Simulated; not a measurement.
**The first electron to leave Ti²⁺**

Ti²⁺ stands in [Ar] 3d(3/2: 2, 5/2: 0). From which sub-shell is an electron easiest to take? Each removal is a run of its own. The parent's configuration is the lowest that an earlier search found at this level.

Method: Dirac Kohn-Sham, BLYP, spin-unpolarised, spherical densities, finite nucleus. Code: a radial shooting solver on a logarithmic mesh, Libxc functionals.

3 further runs of the same task are left out: 3 set aside as unsound or not needed.

**Experimental background.**

NIST reports: ionisation energy of Ti²⁺ 27.4917 eV.

How close the calculation comes is told below.

## 1. The system

| Quantity | Value |
| --- | --- |
| element | titanium (Z = 22) |
| charge | +2 |
| electrons | 20 |
| configuration | [Ar] 3d(3/2: 2, 5/2: 0) |
| nuclear rms radius | 3.5921 fm |

In the logs a row gives level, spin channel, occupation and eigenvalue; Etot, Ekin, Encl (electron-nucleus), Eh (Hartree) and Exc are energies, all in hartree; err is the last residual, it the number of iterations.

A shell typed twice in an input gives the lower j, then the higher j.

## 2. The parent, Ti²⁺

From an earlier run at this level the parent has E = -853.070150 hartree and these outer levels (eV):

```
level  occupation  energy (eV)
2s1/2           2      -552.76
2p1/2           2      -464.18
2p3/2           4      -458.40
3s1/2           2      -78.349
3p1/2           2      -55.075
3p3/2           4      -54.412
3d3/2           2      -19.709
3d5/2           0      -19.658
```

## 3. Remove 3d3/2: [Ar] 3d(3/2: 1, 5/2: 0)

The run's settings:

```text
Z 22
configuration [Ar] 3d1 3d0
relativity Dirac
functional b88,lyp
spin unpolarised
j_filling energy
nucleus finite rms 3.5921 fm
c 137.035999084
```

What it wrote:

```text
1s1/2   1   2.0000        -180.20291214
2s1/2   1   2.0000         -20.97784167
2p1/2   1   2.0000         -17.71992425
2p3/2   1   4.0000         -17.50758536
3s1/2   1   2.0000          -3.48401549
3p1/2   1   2.0000          -2.61745863
3p3/2   1   4.0000          -2.59187420
3d3/2   1   1.0000          -1.27540851
3d5/2   1   0.0000          -1.27308655
Etot -852.0791297728324
Ekin 860.4893694985968
Encl -2003.6344124262841
Eh 332.4400537577014
Exc -41.37414060284647
err 4.104006565088624e-09
it 16
```

E − E(parent) = 26.967 eV.

## 4. Remove 3p3/2: [Ne] 3s2 3p(1/2: 2, 3/2: 3) 3d(3/2: 2, 5/2: 0)

Changes since step 3:

```diff
@@ -1,3 +1,3 @@
 Z 22
-configuration [Ar] 3d1 3d0
+configuration [Ne] 3s2 3p2 3p3 3d2 3d0
 relativity Dirac
```

What it wrote:

```text
1s1/2   1   2.0000        -180.37462307
2s1/2   1   2.0000         -21.06064465
2p1/2   1   2.0000         -17.81278668
2p3/2   1   4.0000         -17.59981235
3s1/2   1   2.0000          -3.52870261
3p1/2   1   2.0000          -2.66085306
3p3/2   1   3.0000          -2.63499327
3d3/2   1   2.0000          -1.31107393
3d5/2   1   0.0000          -1.30868205
Etot -850.7588671937349
Ekin 859.1711689893107
Encl -1999.653325738619
Eh 330.9478994952555
Exc -41.22460993968201
err 1.4541043094443908e-09
it 16
```

E − E(parent) = 62.893 eV.

## 5. Remove 3p1/2: [Ne] 3s2 3p(1/2: 1, 3/2: 4) 3d(3/2: 2, 5/2: 0)

Changes since step 4:

```diff
@@ -1,3 +1,3 @@
 Z 22
-configuration [Ne] 3s2 3p2 3p3 3d2 3d0
+configuration [Ne] 3s2 3p1 3p4 3d2 3d0
 relativity Dirac
```

What it wrote:

```text
1s1/2   1   2.0000        -180.38069675
2s1/2   1   2.0000         -21.06458962
2p1/2   1   2.0000         -17.81682479
2p3/2   1   4.0000         -17.60383869
3s1/2   1   2.0000          -3.53040494
3p1/2   1   1.0000          -2.66244578
3p3/2   1   4.0000          -2.63656898
3d3/2   1   2.0000          -1.31238938
3d5/2   1   0.0000          -1.30999329
Etot -850.7329988942387
Ekin 859.0928863588525
Encl -1999.4935942670984
Eh 330.88858620234026
Exc -41.22087718833323
err 1.5711902896345436e-09
it 16
```

E − E(parent) = 63.597 eV.

## 6. Remove 3s1/2: [Ne] 3s1 3p6 3d(3/2: 2, 5/2: 0)

Changes since step 5:

```diff
@@ -1,3 +1,3 @@
 Z 22
-configuration [Ne] 3s2 3p1 3p4 3d2 3d0
+configuration [Ne] 3s1 3p6 3d2 3d0
 relativity Dirac
```

What it wrote:

```text
1s1/2   1   2.0000        -180.39751133
2s1/2   1   2.0000         -21.08726019
2p1/2   1   2.0000         -17.83719656
2p3/2   1   4.0000         -17.62430170
3s1/2   1   1.0000          -3.54388602
3p1/2   1   2.0000          -2.67512230
3p3/2   1   4.0000          -2.64913708
3d3/2   1   2.0000          -1.32386346
3d5/2   1   0.0000          -1.32143845
Etot -849.864636136671
Ekin 858.2017402124202
Encl -1997.4550703103243
Eh 330.56176337457214
Exc -41.173069413339036
err 2.2138010598132455e-09
it 16
```

E − E(parent) = 87.226 eV.

## 7. Ion rearranged (move 3d3/2 to 4s1/2 after a removal): [Ar] 4s1

Changes since step 6:

```diff
@@ -1,3 +1,3 @@
 Z 22
-configuration [Ne] 3s1 3p6 3d2 3d0
+configuration [Ar] 4s1
 relativity Dirac
```

What it wrote:

```text
1s1/2   1   2.0000        -180.50383797
2s1/2   1   2.0000         -21.32594983
2p1/2   1   2.0000         -18.06408844
2p3/2   1   4.0000         -17.85197683
3s1/2   1   2.0000          -3.75264537
3p1/2   1   2.0000          -2.87571144
3p3/2   1   4.0000          -2.84886895
4s1/2   1   1.0000          -1.07397678
Etot -851.7197747086445
Ekin 860.1711090265848
Encl -1997.5807658391
Eh 326.7196661881573
Exc -41.029784084286774
err 2.0842322816158454e-09
it 16
```

E − E(parent) = 36.746 eV.

## 8. Ion rearranged (move 3d3/2 to 4p1/2 after a removal): [Ar] 4p(1/2: 1, 3/2: 0)

Changes since step 7:

```diff
@@ -1,3 +1,3 @@
 Z 22
-configuration [Ar] 4s1
+configuration [Ar] 4p1 4p0
 relativity Dirac
```

What it wrote:

```text
1s1/2   1   2.0000        -180.53873473
2s1/2   1   2.0000         -21.36194818
2p1/2   1   2.0000         -18.09968938
2p3/2   1   4.0000         -17.88759365
3s1/2   1   2.0000          -3.78740125
3p1/2   1   2.0000          -2.90993446
3p3/2   1   4.0000          -2.88304391
4p1/2   1   1.0000          -0.87976545
4p3/2   1   0.0000          -0.87549286
Etot -851.5072697009286
Ekin 859.9573974872447
Encl -1996.531100724852
Eh 326.0621870992637
Exc -40.99575356258507
err 1.7655548114349535e-09
it 16
```

E − E(parent) = 42.528 eV.

## 9. Summary of results

```
                                                case                             final configuration  Δ-SCF (eV)  −ε of the level emptied (eV)
                                        remove 3d3/2                         [Ar] 3d(3/2: 1, 5/2: 0)      26.967                        19.709
ion rearranged (move 3d3/2 to 4s1/2 after a removal)                                        [Ar] 4s1      36.746                             -
ion rearranged (move 3d3/2 to 4p1/2 after a removal)                         [Ar] 4p(1/2: 1, 3/2: 0)      42.528                             -
                                        remove 3p3/2  [Ne] 3s2 3p(1/2: 2, 3/2: 3) 3d(3/2: 2, 5/2: 0)      62.893                        54.412
                                        remove 3p1/2  [Ne] 3s2 3p(1/2: 1, 3/2: 4) 3d(3/2: 2, 5/2: 0)      63.597                        55.075
                                        remove 3s1/2                 [Ne] 3s1 3p6 3d(3/2: 2, 5/2: 0)      87.226                        78.349
```

In words: The 3d3/2 electron leaves first, at 26.967 eV; the next cheapest, 3p3/2, costs 62.893 eV. 3d3/2 is also the highest occupied level of the parent. NIST lists 27.492 eV (measured), between the same two configurations. Spin polarisation and multiplet splitting are left out, so open shells lie too high by an amount that depends on their filling.

Run times: 7 timed runs behind this took 0.07 to 0.08 s of wall time each (median 0.08 s), on one thread (processor not recorded).
